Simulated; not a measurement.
# AlSn: one candidate of a structure search

Aim: relax a trial structure of AlSn and see where it ends, then test the end with a random kick.

Method: DFT PBE, scalar-relativistic, plane waves, PAW.

## 1. The system as given

The structure is hexagonal, space group P-6m2 (No. 187). The conventional cell has a = 4.198 Å, b = 4.198 Å, c = 3.307 Å, α = 90.00°, β = 90.00°, γ = 120.00°. Al (site symmetry -6m2) has 6 Sn at 2.93 Å and 2 Al at 3.31 Å as nearest neighbours. Sn (site symmetry -6m2) is surrounded by 6 Al at 2.93 Å and 2 Sn at 3.31 Å.

Structure file:

```xyz
2
Lattice="4.1981 0.0000 0.0000 -2.0991 3.6357 0.0000 0.0000 0.0000 3.3068" Properties=species:S:1:pos:R:3 pbc="T T T"
Al    0.0000    0.0000    0.0000
Sn    0.0000    2.4238    1.6534
```

The start is a polymorph listed in a database, not an invented cell.

## 2. A first look at the guess

input.yaml

```yaml
crystal:
  lattice:
    - [4.19810575, 0.0, 0.0]
    - [-2.09905287, 3.63566623, 0.0]
    - [0.0, 0.0, 3.3068471]
  atoms:
    - { symbol: Al, position: [0.0, 0.0, 0.0] }
    - { symbol: Sn, position: [0.33333333, 0.66666667, 0.5] }
basis:
  ecutwfc: 420
kpoints:
  mp_grid: { grid: [6, 6, 6] }
hamiltonian:
  xc: pbe
scf:
  occupations: { method: gaussian, width: 0.1 }
  lower_state_search: "off"
output:
  forces: true
  stress: true
  eigenvalues: true
```

Launch:

```console
dft run input.yaml --threads 1 --pin off --max-ram 2560MiB --backend cpu --events-out ev --progress --plain --runs-dir out
```

What it wrote, shortened:

```text
Warning: RAYON_NUM_THREADS=1 ignored (pool sized by the plan → 1); use --threads N
[...]
Pseudopotentials: kind: paw
Pseudopotential: Al, paw, valence charge 3, recommended cutoff 420 eV (normal), Al.paw
Pseudopotential: Sn, paw, valence charge 14, recommended cutoff 420 eV (normal), Sn.paw
Functional definition: PBE
[...]
Crystal: 2 atoms, lattice volume = 50.472 Å³
Basis set: ecut = 420 eV, 953 PW (Γ), exchange–correlation on 60×60×48 points (8 copies of the dense FFT grid, shifted against one another)
Bands: 13, of which v1, the nominal top of the filled ones, is band 9 counted from 1 (8 counted from 0)
Symmetry: 12 space group operations
Space group: P-6m2 (ITA 187), of the structure as read, at distance tolerance 3.7e-5 Å
[...]
SCF converged after 6 iterations
Free energy (F): -6561.251482 eV
[...]
E sigma→0 (E₀):  -6561.248672 eV
Entropy (-TS):   -0.005621 eV (-2.811 meV/atom)
Fermi energy:    8.000645 eV
[...]
--- Forces (eV/Å), atoms counted from 1 ---
  atom   1  Al     0.00000000    -0.00000000     0.00000000
  atom   2  Sn     0.00000000     0.00000000     0.00000000
[...]
--- Stress (GPa, compression-positive) ---
        1.327387      -0.000000       0.000000
       -0.000000       1.327387       0.000000
        0.000000       0.000000      -3.865994
  P = ⅓ Tr σ = -0.4037 GPa (-4.037 kbar)
--- Band table (eV; the first three rows and the last of 28) ---
  k-point 0: bands = ["-13.5198", "-13.3835", "-13.3835", "-13.3734", "-13.3734", "-2.5656", "7.6616", "7.6616", "8.5727", "10.4821", "11.0168", "11.0168", "13.0652"]
[...]
```

Wall time 0.9 s (1 thread of AMD EPYC 9R45 (Zen 5), shared host); peak memory 0.36 GiB.

The probe gives pressure -0.4 GPa, largest force 0.00 eV/Å, gap on this mesh none (metal). The relaxation goes to the converged mesh at once.

## 3. Full relaxation

Edit input.yaml of step 2 so:

```diff
@@ -11,3 +11,3 @@
 kpoints:
-  mp_grid: { grid: [6, 6, 6] }
+  mp_grid: { grid: [18, 18, 16] }
 hamiltonian:
@@ -16,3 +16,2 @@
   occupations: { method: gaussian, width: 0.1 }
-  lower_state_search: "off"
 output:
@@ -21 +20,6 @@
   eigenvalues: true
+relax:
+  adjacent_minimum: "off"
+  f_tol: 0.01
+  max_steps: 80
+  cell: { stress_tol: 0.05 }
```

Launch:

```console
dft run input.yaml --threads 1 --pin off --max-ram 2560MiB --backend cpu --events-out ev --progress --plain --runs-dir out
```

What it wrote:

```text
Warning: RAYON_NUM_THREADS=1 ignored (pool sized by the plan → 1); use --threads N
Engine: dft, x86_64-unknown-linux-gnu
[... 4 set-up lines as earlier in the session ...]
  parameter kappa = 0.804
  parameter beta = 0.06672455060314922
  exchange = pbe_x(kappa = kappa, mu = beta*pi^2/3)
  correlation = pbe_c(beta = beta)
Crystal: 2 atoms, lattice volume = 50.472 Å³
Basis set: ecut = 420 eV, 953 PW (Γ), exchange–correlation on 60×60×48 points (8 copies of the dense FFT grid, shifted against one another)
Bands: 13, of which v1, the nominal top of the filled ones, is band 9 counted from 1 (8 counted from 0)
[... 2 set-up lines as earlier in the session ...]
k-points: 333 of 5184 (time reversal used)
Non-local potential: Al, projectors of the file, l = 0: 2, l = 1: 2, l = 2: 1
Non-local potential: Sn, projectors of the file, l = 0: 2, l = 1: 2, l = 2: 2, l = 3: 2
PAW form: soft (Blöchl's): semilocal exchange-correlation on the pseudo side does not see the compensation charge
PAW one-centre angular grid: Al, 110 points (default); XC on 64 Gauss nodes
PAW one-centre angular grid: Sn, 590 points (default); XC on 64 Gauss nodes
Initial density: superposition of atomic densities (neutral atoms: chi_scale 0, normalization atom), corrected by the library's trained network
Initial wavefunctions: pseudopotential atomic-orbital guess
Functional: x = pbe(κ = 0.804, μ = 0.2195149727645171), c = pbe(β = 0.06672455060314922)
SCF iter   1: F=—  HF=-6561.321546 eV  |F-HF|=—  |Δ(HF+E_count)|=         —  Δρ=1.49e-3  dr2=9.17e-4  ethr=1.77e-3  ⟨swp⟩=5.7  Hψ=26808  notcnv=0
preconditioner: auto → none  [metal: Δε(μ)=0.005 eV  Ē_g=18.313 eV  σ=0.100 eV  W_gap=0.03  n_scr=8 (ndim 8)  ℏωp=21.6 eV  f_vac=0.000  D(μ)=0.75/eV (n_scr^D=0)  sad-step TF]
SCF iter   2: F=—  HF=-6561.321237 eV  |F-HF|=—  |Δ(HF+E_count)|=   3.09e-4  Δρ=8.57e-4  dr2=3.77e-4  ethr=5.39e-6  ⟨swp⟩=2.0  Hψ=9099  notcnv=0
SCF iter   3: F=—  HF=-6561.321350 eV  |F-HF|=—  |Δ(HF+E_count)|=   1.13e-4  Δρ=4.11e-4  dr2=7.31e-5  ethr=2.22e-6  ⟨swp⟩=2.0  Hψ=6971  notcnv=0
SCF iter   4: F=—  HF=-6561.321341 eV  |F-HF|=—  |Δ(HF+E_count)|=   8.98e-6  Δρ=1.53e-4  dr2=8.24e-6  ethr=4.30e-7  ⟨swp⟩=2.6  Hψ=7049  notcnv=0
SCF iter   5: F=—  HF=-6561.321337 eV  |F-HF|=—  |Δ(HF+E_count)|=   4.11e-6  Δρ=4.60e-5  dr2=8.21e-7  ethr=4.85e-8  ⟨swp⟩=2.0  Hψ=5863  notcnv=0
SCF iter   6: F=-6561.321337 eV  HF=-6561.321337 eV  |F-HF|=2.17e-8  |Δ(HF+E_count)|=   3.60e-7  Δρ=4.63e-6  dr2=2.70e-8  ethr=5.88e-10  ⟨swp⟩=5.3  Hψ=20666  notcnv=0
SCF 1 converged in 6 iterations: F = -6561.321337 eV  dr2 = 2.70e-8
relax step   1: F+E_penalty+E_count = -6561.32133678 eV  Δ(F+E_penalty+E_count) = +0.000e0 eV  max|allowed force component| = 7.401e-17 eV/Å  Δτ_max = 0.0000 Å  P = -0.041 GPa  Ω = 50.472 Å³  (6 SCF iters, dr2 threshold 1.00e-7 eV, accepted)
Crystal: 2 atoms, lattice volume = 50.551 Å³
Basis set: ecut = 420 eV, 977 PW (Γ), exchange–correlation on 60×60×48 points (8 copies of the dense FFT grid, shifted against one another)
Initial density: handed on by an earlier stage of this run
Initial wavefunctions: those handed on with the density
iter 1 solved again at ethr=1.73e-6 eV; its pass at ethr=3.10e-3 eV (dr2=2.94e-4 eV) is discarded
SCF iter   1: F=—  HF=-6561.325687 eV  |F-HF|=—  |Δ(HF+E_count)|=         —  Δρ=6.63e-4  dr2=2.77e-4  ethr=1.73e-6  ⟨swp⟩=2.1  Hψ=32915  notcnv=0
preconditioner: auto → none  [metal: Δε(μ)=0.013 eV  Ē_g=18.309 eV  σ=0.100 eV  W_gap=0.07  n_scr=8 (ndim 8)  ℏωp=21.5 eV  f_vac=0.000  D(μ)=0.83/eV (n_scr^D=6)]
SCF iter   2: F=—  HF=-6561.325647 eV  |F-HF|=—  |Δ(HF+E_count)|=   4.01e-5  Δρ=3.03e-4  dr2=4.36e-5  ethr=1.63e-6  ⟨swp⟩=1.0  Hψ=4329  notcnv=0
SCF iter   3: F=—  HF=-6561.325648 eV  |F-HF|=—  |Δ(HF+E_count)|=   8.52e-7  Δρ=5.03e-5  dr2=9.02e-7  ethr=2.56e-7  ⟨swp⟩=1.9  Hψ=5129  notcnv=0
SCF iter   4: F=-6561.325649 eV  HF=-6561.325649 eV  |F-HF|=6.45e-8  |Δ(HF+E_count)|=   2.97e-7  Δρ=1.39e-5  dr2=1.03e-7  ethr=1.18e-9  ⟨swp⟩=6.7  Hψ=22019  notcnv=0
SCF 2 converged in 4 iterations: F = -6561.325649 eV  dr2 = 1.03e-7
relax step   2: F+E_penalty+E_count = -6561.32564852 eV  Δ(F+E_penalty+E_count) = -4.312e-3 eV  max|allowed force component| = 9.252e-17 eV/Å  Δτ_max = 0.0000 Å  P = +0.073 GPa  Ω = 50.551 Å³  energy of the carried Pulay correction = +2.356e-6 eV  (4 SCF iters, dr2 threshold 2.00e-7 eV, accepted)
Crystal: 2 atoms, lattice volume = 50.670 Å³
iter 1 solved again at ethr=7.50e-9 eV; its pass at ethr=3.10e-3 eV (dr2=1.28e-6 eV) is discarded
SCF iter   1: F=—  HF=-6561.325658 eV  |F-HF|=—  |Δ(HF+E_count)|=         —  Δρ=5.39e-5  dr2=1.34e-6  ethr=7.50e-9  ⟨swp⟩=3.0  Hψ=32020  notcnv=0
preconditioner: auto → none  [metal: Δε(μ)=0.030 eV  Ē_g=18.301 eV  σ=0.100 eV  W_gap=0.17  n_scr=8 (ndim 8)  ℏωp=21.5 eV  f_vac=0.000  D(μ)=0.83/eV (n_scr^D=6)]
SCF iter   2: F=—  HF=-6561.325657 eV  |F-HF|=—  |Δ(HF+E_count)|=   1.17e-6  Δρ=2.63e-5  dr2=2.18e-7  ethr=7.50e-9  ⟨swp⟩=3.0  Hψ=7193  notcnv=0
SCF iter   3: F=—  HF=-6561.325657 eV  |F-HF|=—  |Δ(HF+E_count)|=   4.34e-8  Δρ=7.90e-6  dr2=2.69e-8  ethr=1.28e-9  ⟨swp⟩=2.7  Hψ=6194  notcnv=0
SCF iter   4: F=-6561.325657 eV  HF=-6561.325657 eV  |F-HF|=3.76e-10  |Δ(HF+E_count)|=   4.94e-9  Δρ=9.48e-7  dr2=4.15e-10  ethr=1.50e-10  ⟨swp⟩=5.0  Hψ=13553  notcnv=0
SCF 3 converged in 4 iterations: F = -6561.325657 eV  dr2 = 4.15e-10
relax step   3: F+E_penalty+E_count = -6561.32565680 eV  Δ(F+E_penalty+E_count) = -8.286e-6 eV  max|allowed force component| = 7.401e-17 eV/Å  Δτ_max = 0.0000 Å  P = -0.031 GPa  Ω = 50.670 Å³  energy of the carried Pulay correction = -2.214e-5 eV  (4 SCF iters, dr2 threshold 2.55e-8 eV, accepted)
Initial wavefunctions: pseudopotential atomic-orbital guess (no wavefunctions were taken with the density)
iter 1 solved again at ethr=3.37e-7 eV; its pass at ethr=3.10e-3 eV (dr2=5.73e-5 eV) is discarded
SCF iter   1: F=—  HF=-6561.325702 eV  |F-HF|=—  |Δ(HF+E_count)|=         —  Δρ=1.74e-5  dr2=1.94e-8  ethr=3.37e-7  ⟨swp⟩=2.5  Hψ=37416  notcnv=0
eigensolver tolerance schedule: the retry pair's looser diagonalisation over-reported the residual by 2954.94 of it (diagonalisation noise at 0.47 of the residual, at the tolerance the schedule requests for it); recorded, not acted on — ethr = c·dr2/N_el stays at c = 1.0e-1
preconditioner: auto → none  [metal: Δε(μ)=0.030 eV  Ē_g=18.300 eV  σ=0.100 eV  W_gap=0.17  n_scr=8 (ndim 8)  ℏωp=21.5 eV  f_vac=0.000  D(μ)=0.83/eV (n_scr^D=6)]
SCF iter   2: F=—  HF=-6561.325700 eV  |F-HF|=—  |Δ(HF+E_count)|=   1.30e-6  Δρ=8.79e-6  dr2=5.43e-9  ethr=1.14e-10  ⟨swp⟩=2.8  Hψ=7892  notcnv=0
SCF iter   3: F=—  HF=-6561.325700 eV  |F-HF|=—  |Δ(HF+E_count)|=   5.25e-8  Δρ=1.60e-6  dr2=1.62e-9  ethr=3.19e-11  ⟨swp⟩=2.2  Hψ=6856  notcnv=0
SCF iter   4: F=—  HF=-6561.325700 eV  |F-HF|=—  |Δ(HF+E_count)|=  4.46e-10  Δρ=4.51e-7  dr2=5.84e-11  ethr=9.52e-12  ⟨swp⟩=2.1  Hψ=5317  notcnv=0
SCF iter   5: F=-6561.325700 eV  HF=-6561.325700 eV  |F-HF|=1.82e-12  |Δ(HF+E_count)|=  9.09e-11  Δρ=9.47e-8  dr2=3.99e-12  ethr=1.00e-12  ⟨swp⟩=6.1  Hψ=17132  notcnv=0
SCF 4 converged in 5 iterations: F = -6561.325700 eV  dr2 = 3.99e-12
relax step   4: F+E_penalty+E_count = -6561.32570040 eV  Δ(F+E_penalty+E_count) = -4.360e-5 eV  max|allowed force component| = 4.626e-17 eV/Å  Δτ_max = 0.0000 Å  P = -0.030 GPa  Ω = 50.670 Å³  stress off target by 4.22e-2 GPa  SCF on the basis re-selected at this cell (its energy is not comparable with the rows above)  (5 SCF iters)
basis re-selected at this cell: Δ(F+E_penalty+E_count) = -4.360e-5 eV, ΔP = +0.001 GPa vs the last step (what re-selecting the basis moved, of the pressure what is left beyond the Pulay correction that the steps carried, after the strain that the cell walked since its last selection, with what the two solves' SCF thresholds leave and, on support functions, any second-order correction that the steps lacked; it is no measure of the basis error at this ecutwfc). This SCF's stress stands 4.22e-2 GPa from its target on what of the cell is left free (relax.cell.stress_tol is 5.00e-2 GPa) and its largest allowed force component is 4.63e-17 eV/Å (relax.f_tol is 1.00e-2 eV/Å): within both
SCF converged after 5 iterations
Free energy (F): -6561.325700 eV
Harris-Foulkes:  -6561.325700 eV  (|F-HF|=1.82e-12)
Internal energy: -6561.321557 eV  (E = F + TS)
E sigma→0 (E₀):  -6561.323629 eV
Entropy (-TS):   -0.004143 eV (-2.072 meV/atom)
Fermi energy:    7.849183 eV
--- Per-component energies (eV) ---
  E_band       = -109.275107
  E_kinetic    = 207.389126
  E_local      = -1150.858511  (includes V_loc(G=0)·N_el)
  E_nonlocal   = -21.615813
  E_hartree    = 669.388643
  E_xc         = -421.066695
  E_vxc        = -123.435720  (∫ρ·V_xc dr)
  E_paw        = -4603.946017  (= ΣΔE_a)
  E_vpaw       = -359.531411  (= ΣTr[D̂ρ^β])
  E_aug_tail   = -0.000003  (compensation charges beyond the density's cutoff)
  E_ewald      = -1240.612288
  E_smearing   = -0.004143  (= −TS)
  E_closure    = -0.000000  (closes the sum)
  Σ components = -6561.325700   (vs F -6561.325700, Δ=0.00e0)
--- Forces (eV/Å), atoms counted from 1 ---
  atom   1  Al     0.00000000    -0.00000000     0.00000000
  atom   2  Sn    -0.00000000     0.00000000     0.00000000
  max |Σ_I F_I| component: 3.70e-17 eV/Å
--- Stress (GPa, compression-positive) ---
       -0.023843      -0.000000       0.000000
       -0.000000      -0.023843       0.000000
        0.000000       0.000000      -0.042216
  P = ⅓ Tr σ = -0.0300 GPa (-0.300 kbar)
--- Band table (eV; the first three rows and the last of 333) ---
  k-point 0: bands = ["-13.5565", "-13.4160", "-13.4160", "-13.4051", "-13.4051", "-2.6071", "7.4417", "7.4417", "8.2535", "10.8224", "10.8224", "10.8815", "13.2540"]
  k-point 1: bands = ["-13.5488", "-13.4157", "-13.4157", "-13.4079", "-13.4079", "-2.5505", "7.5014", "7.5014", "8.2757", "10.1110", "10.8684", "10.8684", "13.6281"]
  k-point 2: bands = ["-13.5268", "-13.4165", "-13.4165", "-13.4141", "-13.4141", "-2.3805", "7.6795", "7.6795", "8.1551", "8.9922", "11.0047", "11.0047", "13.8929"]
  k-point 332: bands = ["-13.4893", "-13.4867", "-13.4002", "-13.3959", "-13.3404", "2.5510", "4.1983", "4.7822", "5.2975", "7.0785", "8.1141", "15.3305", "15.7223"]
--- Relaxed structure (3 steps of the walk, 3 accepted, 1 SCFs on fresh bases) ---
  F+E_penalty+E_count = -6561.32570040 eV   max|allowed force component| = 4.626e-17 eV/Å   (the final SCF, on the basis selected at the relaxed cell)
  cell:  # Å, volume = 50.6702 Å³
    - [4.240268446395346, -2.9157439600863547e-9, 0.0]
    - [-2.120134220672565, 3.6721801949018156, 0.0]
    - [0.0, 0.0, 3.2541351279664403]
  atoms:
    - { symbol: Al, position: [-1.8503717008154225e-17, -9.25185860747469e-18, 0.0] }
    - { symbol: Sn, position: [0.33333333333333337, 0.6666666666666667, 0.5] }
```

It took 35 s on 1 thread of AMD EPYC 9R45 (Zen 5), shared host; peak memory 0.62 GiB.

Step by step:

| step | energy from step 1 (eV/cell) | largest force component (eV/Å) | pressure (GPa) | volume (Å³) |
| --- | --- | --- | --- | --- |
| 1 | 0.0000 | 0.0000 | -0.04 | 50.47 |
| 2 | -0.0043 | 0.0000 | 0.07 | 50.55 |
| 3 | -0.0043 | 0.0000 | -0.03 | 50.67 |
| 4 | -0.0044 | 0.0000 | -0.03 | 50.67 |

Step 1 is the start. Step 4 repeats the geometry before it on a plane-wave basis chosen anew for that cell, so its energy need not be comparable with the rows above.

|  | before | after | change |
| --- | --- | --- | --- |
| a (Å) | 4.198 | 4.240 | +1.0 % |
| b (Å) | 4.198 | 4.240 | +1.0 % |
| c (Å) | 3.307 | 3.254 | -1.6 % |
| volume (Å³/atom) | 25.24 | 25.34 | +0.4 % |
| shortest distance (Å) | 2.934 | 2.939 | +0.2 % |
| space group (0.01 Å) | P-6m2 | P-6m2 | same |

Forces and stress were held to the start's 12 operations: a distortion of lower symmetry was not tested.

## 4. Reference for the kick test

input.yaml

```yaml
crystal:
  lattice:
    - [-4.2402684464, 2.9e-09, 0.0]
    - [0.0, 0.0, -6.5082702559]
    - [-5.1e-09, -7.3443603869, 0.0]
  atoms:
    - { symbol: Al, position: [0.5, 0.0, 0.5] }
    - { symbol: Al, position: [0.5, 0.5, 0.5] }
    - { symbol: Al, position: [0.0, 0.0, 0.0] }
    - { symbol: Al, position: [0.0, 0.5, 0.0] }
    - { symbol: Sn, position: [0.0, 0.75, 0.6666666667] }
    - { symbol: Sn, position: [0.0, 0.25, 0.6666666667] }
    - { symbol: Sn, position: [0.5, 0.75, 0.1666666667] }
    - { symbol: Sn, position: [0.5, 0.25, 0.1666666667] }
basis:
  ecutwfc: 420
kpoints:
  mp_grid: { grid: [6, 4, 4] }
hamiltonian:
  xc: pbe
scf:
  occupations: { method: gaussian, width: 0.2 }
  lower_state_search: "off"
output:
  forces: true
  stress: true
  eigenvalues: true
```

Launch:

```console
dft run input.yaml --threads 1 --pin off --max-ram 2560MiB --backend cpu --events-out ev --progress --plain --runs-dir out
```

What it wrote, shortened:

```text
Warning: RAYON_NUM_THREADS=1 ignored (pool sized by the plan → 1); use --threads N
[...]
[... 4 set-up lines as earlier in the session ...]
[...]
Crystal: 8 atoms, lattice volume = 202.681 Å³
[...]
  atom   5  Sn     0.00000000     0.01353057    -0.00000000
  atom   6  Sn     0.00000000     0.01353057     0.00000000
  atom   7  Sn     0.00000000     0.01353057    -0.00000000
  atom   8  Sn     0.00000000     0.01353057    -0.00000000
[...]
--- Stress (GPa, compression-positive) ---
       -0.615921       0.000000      -0.000000
        0.000000      -0.252570      -0.000000
       -0.000000      -0.000000       1.360233
  P = ⅓ Tr σ = 0.1639 GPa (1.639 kbar)
--- Band table (eV; the first three rows and the last of 36) ---
[...]
```

Wall time 8.9 s (1 thread of AMD EPYC 9R45 (Zen 5), shared host); peak memory 0.56 GiB.

The cell holds 8 atoms, 4 times the relaxed one.

[end of part 1 of 3]
